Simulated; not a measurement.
**ZnAg: candidate structures**

Aim: relax 2 candidate structures of ZnAg by the same steps and rank them by energy.

Computed with an electronic-structure code (DFT PBE, scalar-relativistic, plane waves, PAW, unless a step's input says otherwise).

1 further run of the same task is left out (it didn't finish).

### Step 1. The starting structure

It takes space group Pm-3m (No. 221, cubic). The conventional cell has a = 3.142 Å, b = 3.142 Å, c = 3.142 Å, α = 90.00°, β = 90.00°, γ = 90.00°. Zn (site symmetry m-3m) is surrounded by 8 Ag at 2.72 Å. Ag (site symmetry m-3m) has 8 Zn at 2.72 Å as nearest neighbours.

Coordinates:

```cif
data_structure
_symmetry_space_group_name_H-M 'P 1'
_symmetry_Int_Tables_number 1
_cell_length_a 3.1423
_cell_length_b 3.1423
_cell_length_c 3.1423
_cell_angle_alpha 90.000
_cell_angle_beta 90.000
_cell_angle_gamma 90.000
_cell_volume 31.03
loop_
_atom_site_label
_atom_site_type_symbol
_atom_site_fract_x
_atom_site_fract_y
_atom_site_fract_z
_atom_site_occupancy
Zn1 Zn 0.50000 0.50000 0.50000 1
Ag1 Ag 0.00000 0.00000 0.00000 1
```

This is candidate A: structure listed in a database for this formula (Pm-3m, No. 221).

### Step 2. Probe: one point at the start (candidate A)

The input, input.yaml:

```yaml
crystal:
  lattice:
    - [3.14233597, 0.0, 0.0]
    - [0.0, 3.14233597, 0.0]
    - [0.0, 0.0, 3.14233597]
  atoms:
    - { symbol: Zn, position: [0.5, 0.5, 0.5] }
    - { symbol: Ag, position: [0.0, 0.0, 0.0] }
basis:
  ecutwfc: 420
kpoints:
  mp_grid: { grid: [6, 6, 6] }
hamiltonian:
  xc: pbe
scf:
  occupations: { method: gaussian, width: 0.1 }
  lower_state_search: "off"
output:
  forces: true
  stress: true
  eigenvalues: true
```

Run with:

```console
> dft run input.yaml --threads 1 --pin off --max-ram 2560MiB --backend cpu --events-out ev --progress --plain --runs-dir out
```

Output, cut to the lines that bear on the results:

```text
[...]
SCF converged after 6 iterations
Free energy (F): -10909.594978 eV
[...]
E sigma→0 (E₀):  -10909.591969 eV
Entropy (-TS):   -0.006018 eV (-3.009 meV/atom)
Fermi energy:    15.329741 eV
[...]
--- Forces (eV/Å), atoms counted from 1 ---
  atom   1  Zn     0.00000000     0.00000000     0.00000000
  atom   2  Ag    -0.00000000     0.00000000     0.00000000
[...]
--- Stress (GPa, compression-positive) ---
        4.531044       0.000000       0.000000
       -0.000000       4.531044       0.000000
        0.000000       0.000000       4.531044
  P = ⅓ Tr σ = 4.5310 GPa (45.310 kbar)
--- Band table (eV; the first three rows and the last of 20) ---
  k-point 0: bands = ["-77.3997", "-40.8523", "-40.8523", "-40.8523", "5.7444", "7.3555", "7.3555", "7.9764", "7.9764", "7.9764", "9.7970", "9.7970", "10.9542", "10.9542", "10.9542", "20.6693", "20.6693", "20.6693", "25.7840", "26.4186"]
[...]
```

Run time: 1.1 s. Hardware: 1 thread of Arm Neoverse V1, shared host; peak memory 0.28 GiB.

The probe gives pressure 4.5 GPa, largest force 0.00 eV/Å, gap on this mesh none (metal). With stress or forces this large, a rough relaxation on a coarse mesh goes ahead of the careful one.

### Step 3. A loose first relaxation (candidate A)

Changes to input.yaml since step 2:

```diff
@@ -21 +21,6 @@
   eigenvalues: true
+relax:
+  adjacent_minimum: "off"
+  f_tol: 0.04
+  max_steps: 70
+  cell: { stress_tol: 0.4 }
```

Run with:

```console
> dft run input.yaml --threads 1 --pin off --max-ram 2560MiB --backend cpu --events-out ev --progress --plain --runs-dir out
```

Output:

```text
Warning: RAYON_NUM_THREADS=1 ignored (pool sized by the plan → 1); use --threads N
Engine: dft, aarch64-unknown-linux-gnu
Pseudopotentials: kind: paw
Pseudopotential: Zn, paw, valence charge 12, recommended cutoff 420 eV (normal), Zn.paw
Pseudopotential: Ag, paw, valence charge 19, recommended cutoff 420 eV (normal), Ag.paw
Functional definition: PBE
  parameter kappa = 0.804
  parameter beta = 0.06672455060314922
  exchange = pbe_x(kappa = kappa, mu = beta*pi^2/3)
  correlation = pbe_c(beta = beta)
Crystal: 2 atoms, lattice volume = 31.028 Å³
Basis set: ecut = 420 eV, 619 PW (Γ), exchange–correlation on 48×48×48 points (8 copies of the dense FFT grid, shifted against one another)
Bands: 20, of which v1, the nominal top of the filled ones, is band 16 counted from 1 (15 counted from 0)
Symmetry: 48 space group operations
Space group: Pm-3m (ITA 221), of the structure as read, at distance tolerance 3.1e-5 Å
k-points: 20 of 216
Non-local potential: Zn, projectors of the file, l = 0: 2, l = 1: 2, l = 2: 3, l = 3: 1
Non-local potential: Ag, projectors of the file, l = 0: 3, l = 1: 2, l = 2: 2, l = 3: 1
PAW form: soft (Blöchl's): semilocal exchange-correlation on the pseudo side does not see the compensation charge
PAW one-centre angular grid: Zn, 590 points (default); XC on 64 Gauss nodes
PAW one-centre angular grid: Ag, 590 points (default); XC on 64 Gauss nodes
Initial density: superposition of atomic densities (neutral atoms: chi_scale 0, normalization atom), corrected by the library's trained network
Initial wavefunctions: pseudopotential atomic-orbital guess
Functional: x = pbe(κ = 0.804, μ = 0.2195149727645171), c = pbe(β = 0.06672455060314922)
SCF iter   1: F=—  HF=-10909.594179 eV  |F-HF|=—  |Δ(HF+E_count)|=         —  Δρ=1.29e-3  dr2=3.78e-4  ethr=1.77e-3  ⟨swp⟩=5.2  Hψ=1679  notcnv=0
preconditioner: auto → none  [metal: Δε(μ)=0.090 eV  Ē_g=12.869 eV  σ=0.100 eV  W_gap=0.48  n_scr=6 (ndim 8)  ℏωp=32.0 eV  f_vac=0.000  D(μ)=1.21/eV (n_scr^D=6)  sad-step TF]
SCF iter   2: F=—  HF=-10909.594969 eV  |F-HF|=—  |Δ(HF+E_count)|=   7.90e-4  Δρ=9.67e-4  dr2=1.45e-4  ethr=1.22e-6  ⟨swp⟩=2.2  Hψ=802  notcnv=0
SCF iter   3: F=—  HF=-10909.594987 eV  |F-HF|=—  |Δ(HF+E_count)|=   1.88e-5  Δρ=3.50e-4  dr2=1.80e-5  ethr=4.68e-7  ⟨swp⟩=2.0  Hψ=526  notcnv=0
SCF iter   4: F=—  HF=-10909.594980 eV  |F-HF|=—  |Δ(HF+E_count)|=   7.07e-6  Δρ=1.90e-4  dr2=1.06e-5  ethr=5.82e-8  ⟨swp⟩=2.1  Hψ=620  notcnv=0
SCF iter   5: F=—  HF=-10909.594978 eV  |F-HF|=—  |Δ(HF+E_count)|=   2.53e-6  Δρ=4.98e-5  dr2=8.98e-7  ethr=3.43e-8  ⟨swp⟩=2.2  Hψ=623  notcnv=0
SCF iter   6: F=-10909.594978 eV  HF=-10909.594978 eV  |F-HF|=1.36e-8  |Δ(HF+E_count)|=   2.00e-7  Δρ=9.83e-6  dr2=2.69e-8  ethr=3.23e-10  ⟨swp⟩=4.0  Hψ=1801  notcnv=0
SCF 1 converged in 6 iterations: F = -10909.594978 eV  dr2 = 2.69e-8
relax step   1: F+E_penalty+E_count = -10909.59497762 eV  Δ(F+E_penalty+E_count) = +0.000e0 eV  max|allowed force component| = 3.418e-29 eV/Å  Δτ_max = 0.0000 Å  P = +4.531 GPa  Ω = 31.028 Å³  (6 SCF iters, dr2 threshold 1.00e-7 eV, accepted)
Crystal: 2 atoms, lattice volume = 32.647 Å³
Initial density: handed on by an earlier stage of this run
Initial wavefunctions: those handed on with the density
iter 1 solved again at ethr=5.22e-5 eV; its pass at ethr=3.10e-3 eV (dr2=1.62e-2 eV) is discarded
SCF iter   1: F=—  HF=-10909.617825 eV  |F-HF|=—  |Δ(HF+E_count)|=         —  Δρ=6.10e-3  dr2=1.66e-2  ethr=5.22e-5  ⟨swp⟩=1.4  Hψ=2219  notcnv=0
preconditioner: auto → none  [insulator: Δε(μ)=0.167 eV  Ē_g=12.513 eV  σ=0.100 eV  W_gap=0.75  n_scr=6 (ndim 8)  ℏωp=31.2 eV  f_vac=0.000  D(μ)=1.11/eV (n_scr^D=6)  ε∞_Penn≈7.2]
SCF iter   2: F=—  HF=-10909.615233 eV  |F-HF|=—  |Δ(HF+E_count)|=   2.59e-3  Δρ=5.27e-3  dr2=7.39e-3  ethr=5.22e-5  ⟨swp⟩=2.0  Hψ=741  notcnv=0
SCF iter   3: F=—  HF=-10909.613259 eV  |F-HF|=—  |Δ(HF+E_count)|=   1.97e-3  Δρ=9.29e-4  dr2=1.74e-4  ethr=2.38e-5  ⟨swp⟩=2.4  Hψ=722  notcnv=0
SCF iter   4: F=—  HF=-10909.613222 eV  |F-HF|=—  |Δ(HF+E_count)|=   3.62e-5  Δρ=6.02e-4  dr2=7.46e-5  ethr=5.61e-7  ⟨swp⟩=2.0  Hψ=687  notcnv=0
SCF iter   5: F=—  HF=-10909.613193 eV  |F-HF|=—  |Δ(HF+E_count)|=   2.94e-5  Δρ=6.32e-5  dr2=8.60e-7  ethr=2.41e-7  ⟨swp⟩=2.0  Hψ=518  notcnv=0
SCF iter   6: F=-10909.613193 eV  HF=-10909.613193 eV  |F-HF|=3.32e-8  |Δ(HF+E_count)|=   5.12e-8  Δρ=2.82e-5  dr2=9.70e-8  ethr=6.45e-10  ⟨swp⟩=6.8  Hψ=1949  notcnv=0
SCF 2 converged in 6 iterations: F = -10909.613193 eV  dr2 = 9.70e-8
relax step   2: F+E_penalty+E_count = -10909.61319299 eV  Δ(F+E_penalty+E_count) = -1.822e-2 eV  max|allowed force component| = 3.694e-29 eV/Å  Δτ_max = 0.0000 Å  P = -0.481 GPa  Ω = 32.647 Å³  energy of the carried Pulay correction = -8.961e-4 eV  (6 SCF iters, dr2 threshold 2.00e-7 eV, accepted)
Crystal: 2 atoms, lattice volume = 32.484 Å³
iter 1 solved again at ethr=4.08e-7 eV; its pass at ethr=3.10e-3 eV (dr2=1.26e-4 eV) is discarded
SCF iter   1: F=—  HF=-10909.613593 eV  |F-HF|=—  |Δ(HF+E_count)|=         —  Δρ=5.91e-4  dr2=1.52e-4  ethr=4.08e-7  ⟨swp⟩=2.0  Hψ=2113  notcnv=0
preconditioner: auto → none  [insulator: Δε(μ)=0.143 eV  Ē_g=12.505 eV  σ=0.100 eV  W_gap=0.68  n_scr=6 (ndim 8)  ℏωp=31.2 eV  f_vac=0.000  D(μ)=1.18/eV (n_scr^D=6)  ε∞_Penn≈7.2]
SCF iter   2: F=—  HF=-10909.613568 eV  |F-HF|=—  |Δ(HF+E_count)|=   2.48e-5  Δρ=5.03e-4  dr2=6.81e-5  ethr=4.08e-7  ⟨swp⟩=2.0  Hψ=689  notcnv=0
SCF iter   3: F=—  HF=-10909.613550 eV  |F-HF|=—  |Δ(HF+E_count)|=   1.84e-5  Δρ=8.18e-5  dr2=1.33e-6  ethr=2.20e-7  ⟨swp⟩=2.1  Hψ=539  notcnv=0
SCF iter   4: F=—  HF=-10909.613550 eV  |F-HF|=—  |Δ(HF+E_count)|=   3.68e-7  Δρ=5.07e-5  dr2=5.05e-7  ethr=6.45e-10  ⟨swp⟩=5.9  Hψ=1927  notcnv=0
SCF iter   5: F=-10909.613550 eV  HF=-10909.613550 eV  |F-HF|=2.29e-10  |Δ(HF+E_count)|=   1.91e-7  Δρ=5.15e-6  dr2=4.69e-9  ethr=6.45e-10  ⟨swp⟩=5.3  Hψ=1758  notcnv=0
SCF 3 converged in 5 iterations: F = -10909.613550 eV  dr2 = 4.69e-9
relax step   3: F+E_penalty+E_count = -10909.61354951 eV  Δ(F+E_penalty+E_count) = -3.565e-4 eV  max|allowed force component| = 2.656e-29 eV/Å  Δτ_max = 0.0000 Å  P = -0.046 GPa  Ω = 32.484 Å³  energy of the carried Pulay correction = -8.082e-4 eV  (5 SCF iters, dr2 threshold 2.00e-7 eV, accepted)
Initial wavefunctions: pseudopotential atomic-orbital guess (no wavefunctions were taken with the density)
iter 1 solved again at ethr=2.79e-8 eV; its pass at ethr=3.10e-3 eV (dr2=8.64e-6 eV) is discarded
SCF iter   1: F=—  HF=-10909.614142 eV  |F-HF|=—  |Δ(HF+E_count)|=         —  Δρ=3.06e-4  dr2=1.28e-6  ethr=2.79e-8  ⟨swp⟩=3.0  Hψ=2832  notcnv=0
preconditioner: auto → none  [insulator: Δε(μ)=0.145 eV  Ē_g=12.509 eV  σ=0.100 eV  W_gap=0.69  n_scr=6 (ndim 8)  ℏωp=31.2 eV  f_vac=0.000  D(μ)=1.18/eV (n_scr^D=6)  ε∞_Penn≈7.2]
SCF iter   2: F=—  HF=-10909.614216 eV  |F-HF|=—  |Δ(HF+E_count)|=   7.39e-5  Δρ=1.76e-4  dr2=1.59e-6  ethr=4.12e-9  ⟨swp⟩=2.0  Hψ=630  notcnv=0
SCF iter   3: F=—  HF=-10909.614236 eV  |F-HF|=—  |Δ(HF+E_count)|=   1.99e-5  Δρ=6.55e-5  dr2=1.73e-7  ethr=4.12e-9  ⟨swp⟩=2.0  Hψ=589  notcnv=0
SCF iter   4: F=—  HF=-10909.614240 eV  |F-HF|=—  |Δ(HF+E_count)|=   3.86e-6  Δρ=1.44e-5  dr2=4.44e-8  ethr=5.57e-10  ⟨swp⟩=2.0  Hψ=622  notcnv=0
SCF iter   5: F=—  HF=-10909.614240 eV  |F-HF|=—  |Δ(HF+E_count)|=   3.06e-8  Δρ=6.18e-6  dr2=1.31e-9  ethr=1.43e-10  ⟨swp⟩=2.1  Hψ=549  notcnv=0
SCF iter   6: F=-10909.614240 eV  HF=-10909.614240 eV  |F-HF|=3.64e-12  |Δ(HF+E_count)|=   3.55e-8  Δρ=1.82e-7  dr2=9.16e-12  ethr=4.13e-12  ⟨swp⟩=3.9  Hψ=1236  notcnv=0
SCF 4 converged in 6 iterations: F = -10909.614240 eV  dr2 = 9.16e-12
relax step   4: F+E_penalty+E_count = -10909.61424018 eV  Δ(F+E_penalty+E_count) = -6.907e-4 eV  max|allowed force component| = 5.259e-30 eV/Å  Δτ_max = 0.0000 Å  P = -0.062 GPa  Ω = 32.484 Å³  stress off target by 6.25e-2 GPa  SCF on the basis re-selected at this cell (its energy is not comparable with the rows above)  (6 SCF iters)
basis re-selected at this cell: Δ(F+E_penalty+E_count) = -6.907e-4 eV, ΔP = -0.016 GPa vs the last step (what re-selecting the basis moved, of the pressure what is left beyond the Pulay correction that the steps carried, after the strain that the cell walked since its last selection, with what the two solves' SCF thresholds leave and, on support functions, any second-order correction that the steps lacked; it is no measure of the basis error at this ecutwfc). This SCF's stress stands 6.25e-2 GPa from its target on what of the cell is left free (relax.cell.stress_tol is 4.00e-1 GPa) and its largest allowed force component is 5.26e-30 eV/Å (relax.f_tol is 4.00e-2 eV/Å): within both
SCF converged after 6 iterations
Free energy (F): -10909.614240 eV
Harris-Foulkes:  -10909.614240 eV  (|F-HF|=3.64e-12)
Internal energy: -10909.608350 eV  (E = F + TS)
E sigma→0 (E₀):  -10909.611295 eV
Entropy (-TS):   -0.005891 eV (-2.945 meV/atom)
Fermi energy:    14.441501 eV
--- Per-component energies (eV) ---
  E_band       = -208.774887
  E_kinetic    = 657.458247
  E_local      = -3834.735023  (includes V_loc(G=0)·N_el)
  E_nonlocal   = 691.424011
  E_hartree    = 1684.622455
  E_xc         = -322.338021
  E_vxc        = -287.247061  (∫ρ·V_xc dr)
  E_paw        = -5727.734823  (= ΣΔE_a)
  E_vpaw       = -804.920016  (= ΣTr[D̂ρ^β])
  E_aug_tail   = -0.000072  (compensation charges beyond the density's cutoff)
  E_ewald      = -4058.305124
  E_smearing   = -0.005891  (= −TS)
  E_closure    = 0.000000  (closes the sum)
  Σ components = -10909.614240   (vs F -10909.614240, Δ=0.00e0)
--- Forces (eV/Å), atoms counted from 1 ---
  atom   1  Zn    -0.00000000     0.00000000     0.00000000
  atom   2  Ag     0.00000000     0.00000000    -0.00000000
  max |Σ_I F_I| component: 8.41e-30 eV/Å
--- Stress (GPa, compression-positive) ---
       -0.062463      -0.000000       0.000000
       -0.000000      -0.062463       0.000000
        0.000000       0.000000      -0.062463
  P = ⅓ Tr σ = -0.0625 GPa (-0.625 kbar)
--- Band table (eV; the first three rows and the last of 20) ---
  k-point 0: bands = ["-78.1513", "-41.6061", "-41.6061", "-41.6061", "5.2072", "6.6404", "6.6404", "7.1770", "7.1770", "7.1770", "9.0531", "9.0531", "10.1446", "10.1446", "10.1446", "19.6718", "19.6718", "19.6718", "24.2719", "25.2340"]
  k-point 1: bands = ["-78.1510", "-41.6126", "-41.6057", "-41.6057", "5.6474", "6.7132", "6.7480", "7.1693", "7.1693", "7.2067", "9.0021", "9.1528", "9.9411", "9.9411", "10.1157", "17.0024", "20.3937", "20.3937", "24.7521", "25.2218"]
  k-point 2: bands = ["-78.1504", "-41.6255", "-41.6047", "-41.6047", "6.6953", "6.8720", "7.1340", "7.1575", "7.1575", "7.2682", "8.8869", "9.3494", "9.5687", "9.5687", "10.0559", "13.5828", "22.3133", "22.3133", "25.1936", "25.2383"]
  k-point 19: bands = ["-78.1476", "-41.6274", "-41.6274", "-41.6274", "6.9228", "6.9228", "6.9228", "7.4534", "7.4534", "8.3804", "8.3804", "8.3804", "10.5171", "10.5171", "15.9585", "18.4644", "18.4644", "18.4644", "19.0029", "19.0029"]
--- Relaxed structure (3 steps of the walk, 3 accepted, 1 SCFs on fresh bases) ---
  F+E_penalty+E_count = -10909.61424018 eV   max|allowed force component| = 5.259e-30 eV/Å   (the final SCF, on the basis selected at the relaxed cell)
  cell:  # Å, volume = 32.4845 Å³
    - [3.1907435762800334, -3.8017054631393877e-34, -1.2839532962581572e-34]
    - [-2.51775216688123e-34, 3.1907435762800334, 0.0]
    - [1.2839532962581572e-34, 0.0, 3.1907435762800334]
  atoms:
    - { symbol: Zn, position: [0.5000000000000001, 0.5000000000000001, 0.5000000000000001] }
    - { symbol: Ag, position: [-2.5537396949994123e-35, -1.2768698475043515e-36, -2.553739695004058e-36] }
```

It took 4.6 s on 1 thread of Arm Neoverse V1, shared host; peak memory 0.29 GiB.

Step by step:

| step | E - E(step 1) (eV/cell) | largest force component (eV/Å) | pressure (GPa) | volume (Å³) |
| --- | --- | --- | --- | --- |
| 1 | 0.0000 | 0.0000 | 4.53 | 31.03 |
| 2 | -0.0182 | 0.0000 | -0.48 | 32.65 |
| 3 | -0.0186 | 0.0000 | -0.05 | 32.48 |
| 4 | -0.0193 | 0.0000 | -0.06 | 32.48 |

Step 1 is the start. Step 4 repeats the geometry before it on a plane-wave basis chosen anew for that cell, so its energy need not be comparable with the rows above.

|  | before | after | change |
| --- | --- | --- | --- |
| a (Å) | 3.142 | 3.191 | +1.5 % |
| b (Å) | 3.142 | 3.191 | +1.5 % |
| c (Å) | 3.142 | 3.191 | +1.5 % |
| volume (Å³/atom) | 15.51 | 16.24 | +4.7 % |
| shortest distance (Å) | 2.721 | 2.763 | +1.5 % |
| space group (0.01 Å) | Pm-3m | Pm-3m | same |

The run keeps the 48 symmetry operations of the start, so it could not have lowered the symmetry.

(Continued in part 2 of 3.)
